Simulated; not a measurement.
# KH: a trial structure relaxed

Aim: relax a trial structure of KH and see where it ends, then test the end with a random kick.

Method: DFT PBE, scalar-relativistic, plane waves, PAW.

## 1. The structure to begin with

Symmetry: P6_3/mmc, No. 194, hexagonal system. The conventional cell has a = 3.367 Å, b = 3.367 Å, c = 6.321 Å, α = 90.00°, β = 90.00°, γ = 120.00°. K (site symmetry -6m2) has 6 H at 2.51 Å as nearest neighbours. H (site symmetry -3m) has 6 K at 2.51 Å as nearest neighbours.

As a file:

```cif
data_structure
_symmetry_space_group_name_H-M 'P 1'
_symmetry_Int_Tables_number 1
_cell_length_a 3.3671
_cell_length_b 3.3671
_cell_length_c 6.3208
_cell_angle_alpha 90.000
_cell_angle_beta 90.000
_cell_angle_gamma 120.000
_cell_volume 62.06
loop_
_atom_site_label
_atom_site_type_symbol
_atom_site_fract_x
_atom_site_fract_y
_atom_site_fract_z
_atom_site_occupancy
K1 K 0.66667 0.33333 0.75000 1
K2 K 0.33333 0.66667 0.25000 1
H1 H 0.00000 0.00000 0.00000 1
H2 H 0.00000 0.00000 0.50000 1
```

The cell is invented: 6-connected net, two elements alternating (P6_3/mmc, No. 194). The dimensions are guesses.

## 2. Probe: one point on a coarse mesh

Input file input.yaml:

```yaml
crystal:
  lattice:
    - [3.36705701, 0.0, 0.0]
    - [-1.6835285, 2.91595691, 0.0]
    - [0.0, 0.0, 6.32078828]
  atoms:
    - { symbol: K, position: [0.66666667, 0.33333333, 0.75] }
    - { symbol: K, position: [0.33333333, 0.66666667, 0.25] }
    - { symbol: H, position: [0.0, 0.0, 0.0] }
    - { symbol: H, position: [0.0, 0.0, 0.5] }
basis:
  ecutwfc: 420
kpoints:
  mp_grid: { grid: [6, 6, 4] }
hamiltonian:
  xc: pbe
scf:
  occupations: { method: gaussian, width: 0.1 }
  lower_state_search: "off"
output:
  forces: true
  stress: true
  eigenvalues: true
```

Run with:

```console
dft run input.yaml --threads 1 --pin off --max-ram 2048MiB --backend cpu --events-out ev --progress --plain --runs-dir out
```

Output (excerpt; [...] marks lines left out):

```text
[...]
SCF converged after 6 iterations
Free energy (F): -3107.266551 eV
[...]
E sigma→0 (E₀):  -3107.266551 eV
Fermi energy:    6.027448 eV
[...]
--- Forces (eV/Å), atoms counted from 1 ---
  atom   1  K      0.00000000     0.00000000    -0.00000000
  atom   2  K      0.00000000    -0.00000000     0.00000000
  atom   3  H      0.00000000    -0.00000000     0.00000000
  atom   4  H      0.00000000     0.00000000     0.00000000
[...]
--- Stress (GPa, compression-positive) ---
       11.263301      -0.000000      -0.000000
       -0.000000      11.263301      -0.000000
       -0.000000      -0.000000       9.255190
  P = ⅓ Tr σ = 10.5939 GPa (105.939 kbar)
--- Band table (eV; the first three rows and the last of 21) ---
  k-point 0: bands = ["-24.6271", "-24.5376", "-8.5590", "-7.7265", "-7.6461", "-7.6461", "-7.5979", "-7.5979", "1.7188", "4.3239", "7.7303", "11.2690", "12.3342", "12.3342"]
[...]
```

Wall time 0.89 s (1 thread of Arm Neoverse V2, shared host); peak memory 0.28 GiB.

Read-out: pressure 10.6 GPa, largest force 0.00 eV/Å, gap on this mesh 3.41 eV. A cheap, loose relaxation comes first.

## 3. Coarse relaxation

input.yaml, as its differences from that of step 2:

```diff
@@ -23 +23,6 @@
   eigenvalues: true
+relax:
+  adjacent_minimum: "off"
+  f_tol: 0.04
+  max_steps: 70
+  cell: { stress_tol: 0.4 }
```

Run with:

```console
dft run input.yaml --threads 1 --pin off --max-ram 2048MiB --backend cpu --events-out ev --progress --plain --runs-dir out
```

Output:

```text
Warning: RAYON_NUM_THREADS=1 ignored (pool sized by the plan → 1); use --threads N
Engine: dft, aarch64-unknown-linux-gnu
Pseudopotentials: kind: paw
Pseudopotential: K, paw, valence charge 9, recommended cutoff 420 eV (normal), K.paw
Pseudopotential: H, paw, valence charge 1, recommended cutoff 420 eV (normal), H.paw
Functional definition: PBE
  parameter kappa = 0.804
  parameter beta = 0.06672455060314922
  exchange = pbe_x(kappa = kappa, mu = beta*pi^2/3)
  correlation = pbe_c(beta = beta)
Crystal: 4 atoms, lattice volume = 62.059 Å³
Basis set: ecut = 420 eV, 1221 PW (Γ), exchange–correlation on 48×48×90 points (8 copies of the dense FFT grid, shifted against one another)
Bands: 14, of which v1, the nominal top of the filled ones, is band 10 counted from 1 (9 counted from 0)
Symmetry: 24 space group operations
Space group: P63/mmc (ITA 194), of the structure as read, at distance tolerance 4.0e-5 Å
k-points: 21 of 144
Non-local potential: K, projectors of the file, l = 0: 3, l = 1: 2, l = 2: 2
Non-local potential: H, projectors of the file, l = 0: 2, l = 1: 1
PAW form: soft (Blöchl's): semilocal exchange-correlation on the pseudo side does not see the compensation charge
PAW one-centre angular grid: K, 110 points (default); XC on 64 Gauss nodes
PAW one-centre angular grid: H, 110 points (default); XC on 64 Gauss nodes
Initial density: superposition of atomic densities (neutral atoms: chi_scale 0, normalization atom), corrected by the library's trained network
Initial wavefunctions: pseudopotential atomic-orbital guess
Functional: x = pbe(κ = 0.804, μ = 0.2195149727645171), c = pbe(β = 0.06672455060314922)
SCF iter   1: F=—  HF=-3107.266654 eV  |F-HF|=—  |Δ(HF+E_count)|=         —  Δρ=9.54e-4  dr2=5.86e-4  ethr=1.77e-3  ⟨swp⟩=5.6  Hψ=1629  notcnv=0
preconditioner: auto → none  [insulator: Δε(μ)=3.412 eV  Ē_g=15.370 eV  σ=0.100 eV  W_gap=1.00  n_scr=10 (ndim 8)  ℏωp=18.9 eV  f_vac=0.009  D(μ)=0.00/eV (n_scr^D=0)  ε∞_Penn≈2.5]
SCF iter   2: F=—  HF=-3107.266242 eV  |F-HF|=—  |Δ(HF+E_count)|=   4.12e-4  Δρ=6.31e-4  dr2=2.33e-4  ethr=2.93e-6  ⟨swp⟩=2.2  Hψ=644  notcnv=0
SCF iter   3: F=—  HF=-3107.266530 eV  |F-HF|=—  |Δ(HF+E_count)|=   2.88e-4  Δρ=1.81e-4  dr2=1.97e-5  ethr=1.17e-6  ⟨swp⟩=2.0  Hψ=464  notcnv=0
SCF iter   4: F=—  HF=-3107.266552 eV  |F-HF|=—  |Δ(HF+E_count)|=   2.21e-5  Δρ=7.83e-5  dr2=2.94e-6  ethr=9.85e-8  ⟨swp⟩=2.0  Hψ=460  notcnv=0
SCF iter   5: F=—  HF=-3107.266551 eV  |F-HF|=—  |Δ(HF+E_count)|=   9.69e-7  Δρ=2.62e-5  dr2=3.06e-7  ethr=1.47e-8  ⟨swp⟩=2.0  Hψ=496  notcnv=0
SCF iter   6: F=-3107.266551 eV  HF=-3107.266551 eV  |F-HF|=1.73e-9  |Δ(HF+E_count)|=   7.42e-8  Δρ=2.45e-6  dr2=3.85e-9  ethr=5.00e-10  ⟨swp⟩=5.1  Hψ=1442  notcnv=0
SCF 1 converged in 6 iterations: F = -3107.266551 eV  dr2 = 3.85e-9
relax step   1: F+E_penalty+E_count = -3107.26655138 eV  Δ(F+E_penalty+E_count) = +0.000e0 eV  max|allowed force component| = 6.245e-17 eV/Å  Δτ_max = 0.0000 Å  P = +10.594 GPa  Ω = 62.059 Å³  (6 SCF iters, dr2 threshold 1.00e-7 eV, accepted)
Crystal: 4 atoms, lattice volume = 71.029 Å³
Basis set: ecut = 420 eV, 1359 PW (Γ), exchange–correlation on 48×48×90 points (8 copies of the dense FFT grid, shifted against one another)
Initial density: handed on by an earlier stage of this run
Initial wavefunctions: those handed on with the density
iter 1 solved again at ethr=4.69e-4 eV; its pass at ethr=3.10e-3 eV (dr2=9.37e-2 eV) is discarded
SCF iter   1: F=—  HF=-3107.735077 eV  |F-HF|=—  |Δ(HF+E_count)|=         —  Δρ=1.00e-2  dr2=9.37e-2  ethr=4.69e-4  ⟨swp⟩=1.0  Hψ=1983  notcnv=0
preconditioner: auto → none  [insulator: Δε(μ)=3.187 eV  Ē_g=15.313 eV  σ=0.100 eV  W_gap=1.00  n_scr=10 (ndim 8)  ℏωp=17.6 eV  f_vac=0.033  D(μ)=0.00/eV (n_scr^D=0)  ε∞_Penn≈2.3]
SCF iter   2: F=—  HF=-3107.702224 eV  |F-HF|=—  |Δ(HF+E_count)|=   3.29e-2  Δρ=1.96e-3  dr2=3.72e-3  ethr=4.68e-4  ⟨swp⟩=2.0  Hψ=420  notcnv=0
SCF iter   3: F=—  HF=-3107.701989 eV  |F-HF|=—  |Δ(HF+E_count)|=   2.35e-4  Δρ=5.16e-4  dr2=1.38e-4  ethr=1.86e-5  ⟨swp⟩=2.0  Hψ=336  notcnv=0
SCF iter   4: F=—  HF=-3107.702179 eV  |F-HF|=—  |Δ(HF+E_count)|=   1.90e-4  Δρ=1.80e-4  dr2=1.25e-5  ethr=6.91e-7  ⟨swp⟩=2.4  Hψ=370  notcnv=0
SCF iter   5: F=-3107.702204 eV  HF=-3107.702204 eV  |F-HF|=6.27e-8  |Δ(HF+E_count)|=   2.49e-5  Δρ=1.03e-5  dr2=4.77e-8  ethr=2.00e-9  ⟨swp⟩=4.5  Hψ=1770  notcnv=0
SCF 2 converged in 5 iterations: F = -3107.702204 eV  dr2 = 4.77e-8
relax step   2: F+E_penalty+E_count = -3107.70220414 eV  Δ(F+E_penalty+E_count) = -4.357e-1 eV  max|allowed force component| = 1.087e-16 eV/Å  Δτ_max = 0.0000 Å  P = +5.323 GPa  Ω = 71.029 Å³  energy of the carried Pulay correction = -3.093e-3 eV  (5 SCF iters, dr2 threshold 4.00e-7 eV, accepted)
Crystal: 4 atoms, lattice volume = 79.360 Å³
Basis set: ecut = 420 eV, 1547 PW (Γ), exchange–correlation on 48×48×90 points (8 copies of the dense FFT grid, shifted against one another)
iter 1 solved again at ethr=2.69e-4 eV; its pass at ethr=3.10e-3 eV (dr2=5.38e-2 eV) is discarded
SCF iter   1: F=—  HF=-3107.924854 eV  |F-HF|=—  |Δ(HF+E_count)|=         —  Δρ=7.02e-3  dr2=5.37e-2  ethr=2.69e-4  ⟨swp⟩=1.0  Hψ=2002  notcnv=0
preconditioner: auto → none  [insulator: Δε(μ)=3.146 eV  Ē_g=15.195 eV  σ=0.100 eV  W_gap=1.00  n_scr=10 (ndim 8)  ℏωp=16.7 eV  f_vac=0.050  D(μ)=0.00/eV (n_scr^D=0)  ε∞_Penn≈2.2]
SCF iter   2: F=—  HF=-3107.906552 eV  |F-HF|=—  |Δ(HF+E_count)|=   1.83e-2  Δρ=1.27e-3  dr2=1.89e-3  ethr=2.69e-4  ⟨swp⟩=2.0  Hψ=420  notcnv=0
SCF iter   3: F=—  HF=-3107.906632 eV  |F-HF|=—  |Δ(HF+E_count)|=   7.98e-5  Δρ=3.85e-4  dr2=8.97e-5  ethr=9.46e-6  ⟨swp⟩=2.0  Hψ=339  notcnv=0
SCF iter   4: F=—  HF=-3107.906786 eV  |F-HF|=—  |Δ(HF+E_count)|=   1.55e-4  Δρ=1.15e-4  dr2=6.58e-6  ethr=4.48e-7  ⟨swp⟩=2.2  Hψ=421  notcnv=0
SCF iter   5: F=-3107.906800 eV  HF=-3107.906800 eV  |F-HF|=5.37e-8  |Δ(HF+E_count)|=   1.37e-5  Δρ=7.06e-6  dr2=2.74e-8  ethr=2.00e-9  ⟨swp⟩=4.3  Hψ=1698  notcnv=0
SCF 3 converged in 5 iterations: F = -3107.906800 eV  dr2 = 2.74e-8
relax step   3: F+E_penalty+E_count = -3107.90679990 eV  Δ(F+E_penalty+E_count) = -2.046e-1 eV  max|allowed force component| = 1.110e-16 eV/Å  Δτ_max = 0.0000 Å  P = +2.369 GPa  Ω = 79.360 Å³  energy of the carried Pulay correction = -5.624e-3 eV  (5 SCF iters, dr2 threshold 4.00e-7 eV, accepted)
Crystal: 4 atoms, lattice volume = 87.547 Å³
Basis set: ecut = 420 eV, 1703 PW (Γ), exchange–correlation on 48×48×90 points (8 copies of the dense FFT grid, shifted against one another)
iter 1 solved again at ethr=1.88e-4 eV; its pass at ethr=3.10e-3 eV (dr2=3.75e-2 eV) is discarded
SCF iter   1: F=—  HF=-3107.990602 eV  |F-HF|=—  |Δ(HF+E_count)|=         —  Δρ=5.50e-3  dr2=3.74e-2  ethr=1.88e-4  ⟨swp⟩=1.0  Hψ=2045  notcnv=0
preconditioner: auto → Resta (q_TF=auto, 2.133 Å⁻¹)  ε∞=2.1  [insulator: Δε(μ)=3.060 eV  Ē_g=15.110 eV  σ=0.100 eV  W_gap=1.00  n_scr=22 (ndim 8)  ℏωp=15.9 eV  f_vac=0.057  D(μ)=0.00/eV (n_scr^D=0)  ε∞_Penn≈2.1]
SCF iter   2: F=—  HF=-3107.979584 eV  |F-HF|=—  |Δ(HF+E_count)|=   1.10e-2  Δρ=1.82e-3  dr2=5.37e-3  ethr=1.87e-4  ⟨swp⟩=2.0  Hψ=338  notcnv=0
SCF iter   3: F=—  HF=-3107.978706 eV  |F-HF|=—  |Δ(HF+E_count)|=   8.78e-4  Δρ=4.65e-4  dr2=1.64e-4  ethr=2.68e-5  ⟨swp⟩=2.0  Hψ=336  notcnv=0
SCF iter   4: F=—  HF=-3107.978972 eV  |F-HF|=—  |Δ(HF+E_count)|=   2.66e-4  Δρ=5.56e-5  dr2=3.12e-6  ethr=8.20e-7  ⟨swp⟩=2.2  Hψ=428  notcnv=0
SCF iter   5: F=-3107.978982 eV  HF=-3107.978982 eV  |F-HF|=4.29e-7  |Δ(HF+E_count)|=   9.65e-6  Δρ=1.17e-5  dr2=1.13e-7  ethr=2.00e-9  ⟨swp⟩=6.9  Hψ=1754  notcnv=0
SCF 4 converged in 5 iterations: F = -3107.978982 eV  dr2 = 1.13e-7
relax step   4: F+E_penalty+E_count = -3107.97898211 eV  Δ(F+E_penalty+E_count) = -7.218e-2 eV  max|allowed force component| = 6.245e-17 eV/Å  Δτ_max = 0.0000 Å  P = +0.444 GPa  Ω = 87.547 Å³  energy of the carried Pulay correction = -7.844e-3 eV  (5 SCF iters, dr2 threshold 4.00e-7 eV, accepted)
Crystal: 4 atoms, lattice volume = 89.644 Å³
Basis set: ecut = 420 eV, 1763 PW (Γ), exchange–correlation on 48×48×90 points (8 copies of the dense FFT grid, shifted against one another)
iter 1 solved again at ethr=9.90e-6 eV; its pass at ethr=3.10e-3 eV (dr2=1.98e-3 eV) is discarded
SCF iter   1: F=—  HF=-3107.982213 eV  |F-HF|=—  |Δ(HF+E_count)|=         —  Δρ=1.24e-3  dr2=1.94e-3  ethr=9.90e-6  ⟨swp⟩=1.1  Hψ=1946  notcnv=0
preconditioner: auto → Resta (q_TF=auto, 2.125 Å⁻¹)  ε∞=2.1  [insulator: Δε(μ)=3.118 eV  Ē_g=15.039 eV  σ=0.100 eV  W_gap=1.00  n_scr=22 (ndim 8)  ℏωp=15.7 eV  f_vac=0.049  D(μ)=0.00/eV (n_scr^D=0)  ε∞_Penn≈2.1]
SCF iter   2: F=—  HF=-3107.981662 eV  |F-HF|=—  |Δ(HF+E_count)|=   5.51e-4  Δρ=4.08e-4  dr2=2.79e-4  ethr=9.69e-6  ⟨swp⟩=2.0  Hψ=336  notcnv=0
SCF iter   3: F=—  HF=-3107.981647 eV  |F-HF|=—  |Δ(HF+E_count)|=   1.50e-5  Δρ=1.03e-4  dr2=9.06e-6  ethr=1.40e-6  ⟨swp⟩=2.0  Hψ=336  notcnv=0
SCF iter   4: F=-3107.981663 eV  HF=-3107.981662 eV  |F-HF|=5.97e-7  |Δ(HF+E_count)|=   1.49e-5  Δρ=1.41e-5  dr2=2.37e-7  ethr=2.00e-9  ⟨swp⟩=4.2  Hψ=1687  notcnv=0
SCF 5 converged in 4 iterations: F = -3107.981663 eV  dr2 = 2.37e-7
relax step   5: F+E_penalty+E_count = -3107.98166284 eV  Δ(F+E_penalty+E_count) = -2.681e-3 eV  max|allowed force component| = 7.401e-17 eV/Å  Δτ_max = 0.0000 Å  P = +0.048 GPa  Ω = 89.644 Å³  energy of the carried Pulay correction = -8.374e-3 eV  (4 SCF iters, dr2 threshold 4.00e-7 eV, accepted)
Basis set: ecut = 420 eV, 1763 PW (Γ), exchange–correlation on 54×54×96 points (8 copies of the dense FFT grid, shifted against one another)
Initial wavefunctions: pseudopotential atomic-orbital guess (no wavefunctions were taken with the density)
iter 1 solved again at ethr=6.58e-7 eV; its pass at ethr=3.10e-3 eV (dr2=1.32e-4 eV) is discarded
SCF iter   1: F=—  HF=-3108.002140 eV  |F-HF|=—  |Δ(HF+E_count)|=         —  Δρ=1.09e-3  dr2=1.34e-4  ethr=6.58e-7  ⟨swp⟩=2.7  Hψ=2402  notcnv=0
preconditioner: auto → Resta (q_TF=auto, 2.125 Å⁻¹)  ε∞=2.1  [insulator: Δε(μ)=3.151 eV  Ē_g=15.022 eV  σ=0.100 eV  W_gap=1.00  n_scr=22 (ndim 8)  ℏωp=15.7 eV  f_vac=0.041  D(μ)=0.00/eV (n_scr^D=0)  ε∞_Penn≈2.1]
SCF iter   2: F=—  HF=-3108.005751 eV  |F-HF|=—  |Δ(HF+E_count)|=   3.61e-3  Δρ=5.54e-4  dr2=2.83e-5  ethr=6.58e-7  ⟨swp⟩=2.0  Hψ=336  notcnv=0
SCF iter   3: F=—  HF=-3108.007018 eV  |F-HF|=—  |Δ(HF+E_count)|=   1.27e-3  Δρ=5.56e-5  dr2=3.43e-7  ethr=1.42e-7  ⟨swp⟩=2.0  Hψ=336  notcnv=0
SCF iter   4: F=—  HF=-3108.007026 eV  |F-HF|=—  |Δ(HF+E_count)|=   8.26e-6  Δρ=3.44e-6  dr2=5.31e-9  ethr=1.71e-9  ⟨swp⟩=2.0  Hψ=336  notcnv=0
SCF iter   5: F=-3108.007026 eV  HF=-3108.007026 eV  |F-HF|=9.92e-9  |Δ(HF+E_count)|=   4.39e-8  Δρ=9.96e-7  dr2=6.59e-10  ethr=1.28e-11  ⟨swp⟩=4.4  Hψ=1060  notcnv=0
SCF 6 converged in 5 iterations: F = -3108.007026 eV  dr2 = 6.59e-10
relax step   6: F+E_penalty+E_count = -3108.00702600 eV  Δ(F+E_penalty+E_count) = -2.536e-2 eV  max|allowed force component| = 5.320e-17 eV/Å  Δτ_max = 0.0000 Å  P = +0.303 GPa  Ω = 89.644 Å³  stress off target by 3.54e-1 GPa  SCF on the basis re-selected at this cell (its energy is not comparable with the rows above)  (5 SCF iters)
basis re-selected at this cell: Δ(F+E_penalty+E_count) = -2.536e-2 eV, ΔP = +0.256 GPa vs the last step (what re-selecting the basis moved, of the pressure what is left beyond the Pulay correction that the steps carried, after the strain that the cell walked since its last selection, with what the two solves' SCF thresholds leave and, on support functions, any second-order correction that the steps lacked; it is no measure of the basis error at this ecutwfc). The dense FFT grid was sized anew with the basis: this SCF ran on 27×27×48 points, the steps before it on 24×24×45, so part of this shift can come from that change (see relax.cell in the input reference). This SCF's stress stands 3.54e-1 GPa from its target on what of the cell is left free (relax.cell.stress_tol is 4.00e-1 GPa) and its largest allowed force component is 5.32e-17 eV/Å (relax.f_tol is 4.00e-2 eV/Å): within both
SCF converged after 5 iterations
Free energy (F): -3108.007026 eV
Harris-Foulkes:  -3108.007026 eV  (|F-HF|=9.92e-9)
Internal energy: -3108.007026 eV  (E = F + TS)
E sigma→0 (E₀):  -3108.007026 eV
Fermi energy:    3.331440 eV
--- Per-component energies (eV) ---
  E_band       = -235.925271
  E_kinetic    = 534.360395
  E_local      = -1229.180723  (includes V_loc(G=0)·N_el)
  E_nonlocal   = 28.021254
  E_hartree    = 421.377598
  E_xc         = -288.381032
  E_vxc        = -353.053067  (∫ρ·V_xc dr)
  E_paw        = -1564.544339  (= ΣΔE_a)
  E_vpaw       = -58.826101  (= ΣTr[D̂ρ^β])
  E_aug_tail   = -0.002223  (compensation charges beyond the density's cutoff)
  E_ewald      = -1009.657955
  E_smearing   = -0.000000  (= −TS)
  E_closure    = -0.000000  (closes the sum)
  Σ components = -3108.007026   (vs F -3108.007026, Δ=0.00e0)
--- Forces (eV/Å), atoms counted from 1 ---
  atom   1  K      0.00000000    -0.00000000    -0.00000000
  atom   2  K     -0.00000000     0.00000000     0.00000000
  atom   3  H      0.00000000    -0.00000000     0.00000000
  atom   4  H      0.00000000     0.00000000    -0.00000000
  max |Σ_I F_I| component: 9.25e-18 eV/Å
--- Stress (GPa, compression-positive) ---
        0.353753      -0.000000      -0.000000
       -0.000000       0.353753       0.000000
       -0.000000       0.000000       0.202118
  P = ⅓ Tr σ = 0.3032 GPa (3.032 kbar)
--- Band table (eV; the first three rows and the last of 21) ---
  k-point 0: bands = ["-27.4444", "-27.4184", "-11.0884", "-10.8127", "-10.8127", "-10.7859", "-10.7859", "-10.7805", "-0.3380", "1.5574", "4.9028", "8.7212", "9.0874", "9.0874"]
  k-point 1: bands = ["-27.4406", "-27.4222", "-11.0452", "-10.8276", "-10.8088", "-10.8088", "-10.7899", "-10.7899", "-0.1307", "1.1551", "5.4719", "8.0276", "9.0876", "9.0876"]
  k-point 2: bands = ["-27.4314", "-27.4314", "-10.9384", "-10.9384", "-10.7993", "-10.7993", "-10.7993", "-10.7993", "0.4323", "0.4323", "6.6993", "6.6993", "9.2049", "9.2049"]
  k-point 20: bands = ["-27.3970", "-27.3970", "-11.0423", "-11.0423", "-11.0242", "-11.0242", "-10.8337", "-10.8337", "1.5929", "1.5929", "6.5798", "6.5798", "6.8286", "6.8286"]
--- Relaxed structure (5 steps of the walk, 5 accepted, 1 SCFs on fresh bases) ---
  F+E_penalty+E_count = -3108.00702600 eV   max|allowed force component| = 5.320e-17 eV/Å   (the final SCF, on the basis selected at the relaxed cell)
  cell:  # Å, volume = 89.6436 Å³
    - [3.8935774162971506, -3.338164447681926e-9, 1.2638844405258545e-26]
    - [-1.94678870525764, 3.371936955783793, -1.2766716020302073e-17]
    - [-5.73954629191333e-33, -2.7673834522341056e-17, 6.827963349636281]
  atoms:
    - { symbol: K, position: [0.6666666666666667, 0.33333333333333337, 0.7499999999999999] }
    - { symbol: K, position: [0.3333333333333333, 0.6666666666666667, 0.25] }
    - { symbol: H, position: [-6.818458211533042e-35, -5.572796316369421e-35, -3.545880349543725e-36] }
    - { symbol: H, position: [0.0, -7.703719777548943e-34, 0.5] }
```

Wall time 6 s (1 thread of Arm Neoverse V2, shared host); peak memory 0.32 GiB.

Step by step:

```csv
step,energy from step 1 (eV/cell),largest force component (eV/Å),pressure (GPa),volume (Å³)
1,0.0000,0.0000,10.59,62.06
2,-0.4357,0.0000,5.32,71.03
3,-0.6402,0.0000,2.37,79.36
4,-0.7124,0.0000,0.44,87.55
5,-0.7151,0.0000,0.05,89.64
6,-0.7405,0.0000,0.30,89.64
```

Step 1 is the start. Step 6 repeats the geometry before it on a plane-wave basis chosen anew for that cell, so its energy need not be comparable with the rows above.

|  | before | after | change |
| --- | --- | --- | --- |
| a (Å) | 3.367 | 3.894 | +15.6 % |
| b (Å) | 3.367 | 3.894 | +15.6 % |
| c (Å) | 6.321 | 6.828 | +8.0 % |
| volume (Å³/atom) | 15.51 | 22.41 | +44.4 % |
| shortest distance (Å) | 2.505 | 2.823 | +12.7 % |
| space group (0.01 Å) | P6_3/mmc | P6_3/mmc | same |

The run keeps the 24 symmetry operations of the start, so it could not have lowered the symmetry.

(Part 1 of 3 ends here.)
